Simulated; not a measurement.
**C₂H₉N₂Nb: inputs that go wrong**

Aim: try 4 inputs for C₂H₉N₂Nb as typed, read how each ends, and find what has to change.

Program: an electronic-structure code, Gaussian basis. Level of theory: the settings change from run to run. These are calculated values, not measurements.

### 1 The geometry

An earlier PBE0-D4 in a triple-zeta def2 set relaxation fixed the geometry. Nb takes a core potential in def2 sets; no spin-orbit term is included.

14 atoms, charge 0, spin multiplicity 1.

Atoms are counted from 1 here; the program's logs count them from 0.

Bond lengths: C1–Nb2 2.168 Å, C1–H6 1.093 Å, C1–H7 1.098 Å, C1–H8 1.098 Å, Nb2–C3 2.168 Å, Nb2–N4 1.743 Å, Nb2–N5 1.970 Å, C3–H9 1.098 Å, C3–H10 1.093 Å, C3–H11 1.098 Å, N4–H12 1.008 Å, N5–H13 1.008 Å, N5–H14 1.013 Å. Angles: Nb2–C1–H6 114.1°, Nb2–C1–H7 108.7°, Nb2–C1–H8 110.2°, H6–C1–H7 107.5°, H6–C1–H8 108.2°, H7–C1–H8 107.9°, C1–Nb2–C3 110.7°, C1–Nb2–N4 107.3°, C1–Nb2–N5 112.1°, C3–Nb2–N4 107.3°, C3–Nb2–N5 112.1°, N4–Nb2–N5 107.1°, Nb2–C3–H9 108.7°, Nb2–C3–H10 114.1°, Nb2–C3–H11 110.2°, H9–C3–H10 107.5°, H9–C3–H11 107.9°, H10–C3–H11 108.2° and more.

As a file:

```xyz
14
charge 0, multiplicity 1
C    -1.9939    0.1003   -0.2402
Nb    0.1532    0.2886   -0.0038
C     0.9664   -1.4428    1.0171
N     0.4434    1.6738    1.0131
N     1.0594    0.6295   -1.7194
H    -2.4846    1.0094   -0.5960
H    -2.4344   -0.1541    0.7323
H    -2.2276   -0.7127   -0.9405
H     0.3780   -1.6236    1.9258
H     2.0112   -1.3337    1.3178
H     0.8839   -2.3324    0.3783
H     0.6012    2.4673    1.6149
H     1.5961    1.4390   -1.9897
H     1.0349   -0.0379   -2.4808
```

### 2 Input 1

in.yaml

```yaml
crystal:
  periodic: [false, false, false]
  atoms:
    - {symbol: C, position_ang: [-1.993858, 0.100346, -0.240209]}
    - {symbol: Nb, position_ang: [0.153250, 0.288590, -0.003835]}
    - {symbol: C, position_ang: [0.966385, -1.442832, 1.017088]}
    - {symbol: N, position_ang: [0.443377, 1.673820, 1.013087]}
    - {symbol: N, position_ang: [1.059386, 0.629489, -1.719428]}
    - {symbol: H, position_ang: [-2.484640, 1.009449, -0.596041]}
    - {symbol: H, position_ang: [-2.434351, -0.154117, 0.732283]}
    - {symbol: H, position_ang: [-2.227596, -0.712707, -0.940518]}
    - {symbol: H, position_ang: [0.377988, -1.623600, 1.925798]}
    - {symbol: H, position_ang: [2.011160, -1.333743, 1.317834]}
    - {symbol: H, position_ang: [0.883873, -2.332377, 0.378340]}
    - {symbol: H, position_ang: [0.601165, 2.467274, 1.614872]}
    - {symbol: H, position_ang: [1.596135, 1.439033, -1.989703]}
    - {symbol: H, position_ang: [1.034925, -0.037927, -2.480769]}
basis:
  gaussian: {orbitals: ANO-RCC-VTZP, fitting: {mean_field: cc-pVTZ-jkfit}, nuclear_model: gaussian, point_charges: [{charge: 0.50, position_ang: [6.102, 0.457, -0.522]}]}
hamiltonian: {xc: {name: B3LYP5}}
output: {forces: true}
```

Started as:

```bash
$ dft run in.yaml --threads 4 --pin off --events-out ev --progress --plain --max-ram 11315MiB
```

The log of the run:

```text
Functional definition: B3LYP5
  name "B3LYP5"
  cite "Stephens, Devlin, Chabalowski & Frisch, J. Phys. Chem. 98, 11623 (1994) doi:10.1021/j100096a001"
  cite "Becke, Phys. Rev. A 38, 3098 (1988) doi:10.1103/PhysRevA.38.3098"
  cite "Lee, Yang & Parr, Phys. Rev. B 37, 785 (1988) doi:10.1103/PhysRevB.37.785"
  cite "Vosko, Wilk & Nusair, Can. J. Phys. 58, 1200 (1980) doi:10.1139/p80-159"
  parameter a0 = 0.2
  parameter ax = 0.72
  parameter ac = 0.81
  exchange = (1 - a0 - ax)*slater_x + ax*b88_x + a0*exact_x
  correlation = (1 - ac)*vwn5_c + ac*lyp_c
Error: <dir> the basis set cc-pVTZ-JKFIT has no functions for Nb
```

It took 0.2 s on 4 threads of Intel Xeon Platinum 8259CL at 2.50GHz, shared host.

**Diagnosis.** Refused before any calculation. The fitting set named has no entry for an element of this molecule. Cure: leave the fitting key out, or name a set that covers all elements and suits the basis.

### 3 Input 2

in.yaml

```yaml
crystal:
  periodic: [false, false, false]
  atoms:
    - {symbol: C, position_ang: [-3.821558, 0.070745, -0.523884]}
    - {symbol: Nb, position_ang: [0.311444, 0.495999, -0.102060]}
    - {symbol: C, position_ang: [1.845436, -2.673876, 1.949193]}
    - {symbol: N, position_ang: [0.864682, 3.264252, 1.921877]}
    - {symbol: N, position_ang: [2.090089, 1.187179, -3.191832]}
    - {symbol: H, position_ang: [-4.618984, 1.868626, -1.098791]}
    - {symbol: H, position_ang: [-4.651495, -0.337100, 1.320730]}
    - {symbol: H, position_ang: [-4.292951, -1.298328, -1.791302]}
    - {symbol: H, position_ang: [0.751113, -3.109691, 3.608837]}
    - {symbol: H, position_ang: [3.705723, -2.431647, 2.553364]}
    - {symbol: H, position_ang: [1.690508, -4.273405, 0.728599]}
    - {symbol: H, position_ang: [1.146054, 4.727781, 3.092140]}
    - {symbol: H, position_ang: [3.017223, 2.678542, -3.753502]}
    - {symbol: H, position_ang: [2.062014, -0.086660, -4.608455]}
basis:
  gaussian: {orbitals: x2c-TZVPPall, nuclear_model: gaussian}
hamiltonian: {xc: {name: LC-wPBE}}
```

The command is unchanged.

The log of the run:

```text
Functional definition: LC-wPBE
  name "LC-wPBE"
  cite "Vydrov & Scuseria, J. Chem. Phys. 125, 234109 (2006) doi:10.1063/1.2409292"
  cite "Heyd & Scuseria, J. Chem. Phys. 120, 7274 (2004) doi:10.1063/1.1668634"
  cite "Ernzerhof & Perdew, J. Chem. Phys. 109, 3313 (1998) doi:10.1063/1.476928"
  cite "Perdew, Burke & Ernzerhof, Phys. Rev. Lett. 77, 3865 (1996) doi:10.1103/PhysRevLett.77.3865"
  parent pbe
  parameter omega = 0.4/bohr
  exchange = pbe_x_sr(omega) + exact_x_lr(omega)
  correlation = pbe_c
1733 factors; their error is unknown
533 factors; integrals over basis functions are off by at most 7.4e-5 eV
mean field evaluation 1: about -108999.8126 eV, gradient 1.2e2 eV
mean field evaluation 2: about -108029.5962 eV, gradient 5.2e2 eV
mean field evaluation 4: about -108704.9559 eV, gradient 3.1e2 eV
mean field evaluation 8: about -109064.2869 eV, gradient 6.1e0 eV
mean field evaluation 16: about -109067.6120 eV, gradient 2.1e-1 eV
mean field evaluation 32: about -109067.6120 eV, gradient 2.9e-5 eV
mean field evaluation 64: about -109067.5781 eV, gradient 4.1e0 eV
mean field evaluation 96: about -109067.6339 eV, gradient 4.9e-2 eV
Error: SIGTERM received: run cancelled behind 110 evaluations of the mean field
```

Run time: 91 s. Hardware: 4 threads of Intel Xeon Platinum 8259CL at 2.50GHz, shared host.

Diagnosis: The run hit its time limit. The coordinates are in bohr but typed as ångström. The shortest distance is 1.84 Å (N5–H13), against 1.01 Å in the relaxed molecule. To mend it, take the coordinates from the file in ångström.

### 4 Input 3

in.yaml

```yaml
crystal:
  periodic: [false, false, false]
  atoms:
    - {symbol: C, position_ang: [-1.950893, -0.036727, -0.221007]}
    - {symbol: Nb, position_ang: [0.203083, 0.356636, 0.150968]}
    - {symbol: C, position_ang: [0.884226, -1.411001, 1.049278]}
    - {symbol: N, position_ang: [0.477971, 1.810296, 0.999442]}
    - {symbol: N, position_ang: [1.164880, 0.747500, -1.836488]}
    - {symbol: H, position_ang: [-2.411258, 1.055927, -0.583376]}
    - {symbol: H, position_ang: [-2.558188, -0.105227, 0.935518]}
    - {symbol: H, position_ang: [-2.259427, -0.632578, -0.898028]}
    - {symbol: H, position_ang: [0.421545, -1.495254, 1.859795]}
    - {symbol: H, position_ang: [1.915278, -1.430120, 1.287010]}
    - {symbol: H, position_ang: [0.814146, -2.322989, 0.405005]}
    - {symbol: H, position_ang: [0.523732, 2.436182, 1.718925]}
    - {symbol: H, position_ang: [1.512627, 1.618107, -1.971492]}
    - {symbol: H, position_ang: [0.889929, -0.098877, -2.521802]}
basis:
  gaussian: {orbitals: ANO-RCC-VTZP, final_grid: {core_spheres: 20, valence_spheres: 16, degree: 47}}
hamiltonian: {xc: {name: wPBEh}}
relax: {f_tol: 0.001, max_steps: 1}
output: {forces: true}
```

Launched as before.

The log of the run:

```text
Functional definition: wPBEh
  name "wPBEh"
  cite "Heyd, Scuseria & Ernzerhof, J. Chem. Phys. 118, 8207 (2003) doi:10.1063/1.1564060"
  cite "Krukau, Vydrov, Izmaylov & Scuseria, J. Chem. Phys. 125, 224106 (2006) doi:10.1063/1.2404663"
  cite "Heyd & Scuseria, J. Chem. Phys. 120, 7274 (2004) doi:10.1063/1.1668634"
  cite "Ernzerhof & Perdew, J. Chem. Phys. 109, 3313 (1998) doi:10.1063/1.476928"
  cite "Perdew, Burke & Ernzerhof, Phys. Rev. Lett. 77, 3865 (1996) doi:10.1103/PhysRevLett.77.3865"
  parent pbe
  parameter a = 0.25
  parameter omega = 0.11/bohr
  exchange = wpbe_x - a*pbe_x_sr(omega) + a*exact_x_sr(omega)
  correlation = pbe_c
2170 factors; their error is unknown
197 factors; integrals over basis functions are off by at most 2.3e-7 eV
mean field evaluation 1: about -109090.6726 eV, gradient 1.2e2 eV
mean field evaluation 2: about -108906.9351 eV, gradient 3.1e2 eV
mean field evaluation 4: about -109118.5663 eV, gradient 3.4e1 eV
mean field evaluation 8: about -109121.0387 eV, gradient 7.2e-1 eV
mean field evaluation 16: about -109121.1165 eV, gradient 1.5e-3 eV
mean field -109121.11648362 eV, -4010.1270658238 hartree, gradient 2.5e-5 eV, S^2 0.000000; 0 other end points of the search recorded, 0 dependent functions left out
the calculation of the forces begins
reference -109121.11656356 eV, -4010.1270687616 hartree; 38, 38 occupied and 276, 276 virtual orbitals, 2170 factors
relax step   1: F+E_penalty+E_count = -109121.11648362 eV  Δ(F+E_penalty+E_count) = +0.000e0 eV  max|allowed force component| = 8.093e0 eV/Å  Δτ_max = 0.0000 Å  (34 SCF iters, accepted)
Error: geometry relaxation did not converge after 1 steps: max|allowed force component| = 8.09e0 eV/Å (threshold 1.0e-3). Raise `relax.max_steps` over both its present limit and 1, loosen `relax.f_tol`, or start from a geometry closer to equilibrium. Where this run's directory can be resumed (`checkpoint.write`), a resume goes on for up to `relax.max_steps` more
```

Run time: 38 s. Hardware: 4 threads of Intel Xeon Platinum 8259CL at 2.50GHz, shared host; peak memory 2 GiB.

Diagnosis: The run did not converge. The relaxation is allowed too few steps for its threshold. The start was also shaken off the relaxed geometry, so there is far to go. Fix: raise relax.max_steps.

### 5 Input 4

in.yaml

```yaml
crystal:
  periodic: [false, false, false]
  atoms:
    - {symbol: C, position_ang: [-1.993858, 0.100346, -0.240209]}
    - {symbol: Nb, position_ang: [0.153250, 0.288590, -0.003835]}
    - {symbol: C, position_ang: [0.966385, -1.442832, 1.017088]}
    - {symbol: N, position_ang: [0.443377, 1.673820, 1.013087]}
    - {symbol: N, position_ang: [1.059386, 0.629489, -1.719428]}
    - {symbol: H, position_ang: [-2.484640, 1.009449, -0.596041]}
    - {symbol: H, position_ang: [-2.434351, -0.154117, 0.732283]}
    - {symbol: H, position_ang: [-2.227596, -0.712707, -0.940518]}
    - {symbol: H, position_ang: [0.377988, -1.623600, 1.925798]}
    - {symbol: H, position_ang: [2.011160, -1.333743, 1.317834]}
    - {symbol: H, position_ang: [0.883873, -2.332377, 0.378340]}
    - {symbol: H, position_ang: [0.601165, 2.467274, 1.614872]}
    - {symbol: H, position_ang: [1.596135, 1.439033, -1.989703]}
    - {symbol: H, position_ang: [1.034925, -0.037927, -2.480769]}
basis:
  gaussian: {orbitals: ANO-RCC-VTZP, point_charges: [{charge: 2.00, position_ang: [6.624, -0.885, -0.246]}]}
total_charge: 3
magnetization: {spin_polarized: true, initial_magnetization: 1}
hamiltonian: {xc: {name: B3LYP5}}
scf: {lower_state_search: light}
output: {forces: true}
```

Same command.

The log of the run:

```text
Functional definition: B3LYP5
  name "B3LYP5"
  cite "Stephens, Devlin, Chabalowski & Frisch, J. Phys. Chem. 98, 11623 (1994) doi:10.1021/j100096a001"
  cite "Becke, Phys. Rev. A 38, 3098 (1988) doi:10.1103/PhysRevA.38.3098"
  cite "Lee, Yang & Parr, Phys. Rev. B 37, 785 (1988) doi:10.1103/PhysRevB.37.785"
  cite "Vosko, Wilk & Nusair, Can. J. Phys. 58, 1200 (1980) doi:10.1139/p80-159"
  parameter a0 = 0.2
  parameter ax = 0.72
  parameter ac = 0.81
  exchange = (1 - a0 - ax)*slater_x + ax*b88_x + a0*exact_x
  correlation = (1 - ac)*vwn5_c + ac*lyp_c
2123 factors; their error is unknown
mean field evaluation 1: about -109024.9124 eV, gradient 1.2e2 eV
mean field evaluation 2: about -108686.0122 eV, gradient 2.6e2 eV
mean field evaluation 4: about -109060.1013 eV, gradient 6.2e1 eV
mean field evaluation 8: about -109077.4730 eV, gradient 3.9e0 eV
mean field evaluation 16: about -109077.8713 eV, gradient 1.7e-1 eV
mean field evaluation 32: about -109077.9268 eV, gradient 1.5e-3 eV
mean field evaluation 64: about -108848.4483 eV, gradient 2.1e2 eV
Error: SIGTERM received: run cancelled behind 86 evaluations of the mean field
```

Wall time 91 s (4 threads of Intel Xeon Platinum 8259CL at 2.50GHz, shared host).

What is wrong: The run hit its time limit. The charge is far from anything that the molecule holds. The typed spin has to follow the charge. It asks for charge +3; the species has 0. To mend it, type the charge that the molecule really has, and remove the point charge.

### 6 Summary

```tsv
input	level	ended	cause	time
1	B3LYP5/ANO-RCC-VTZP	refused	the fitting set named has no entry for an element of this molecule	0.2 s
2	LC-wPBE/x2c-TZVPPall	timeout	the coordinates are in bohr but typed as ångström	91 s
3	wPBEh/ANO-RCC-VTZP	not converged	the relaxation is allowed too few steps for its threshold	38 s
4	B3LYP5/ANO-RCC-VTZP	timeout	the charge is far from anything that the molecule holds	91 s
```

In words: 1 refused, 2 timeout, 1 not converged. A refusal costs next to no computing time.
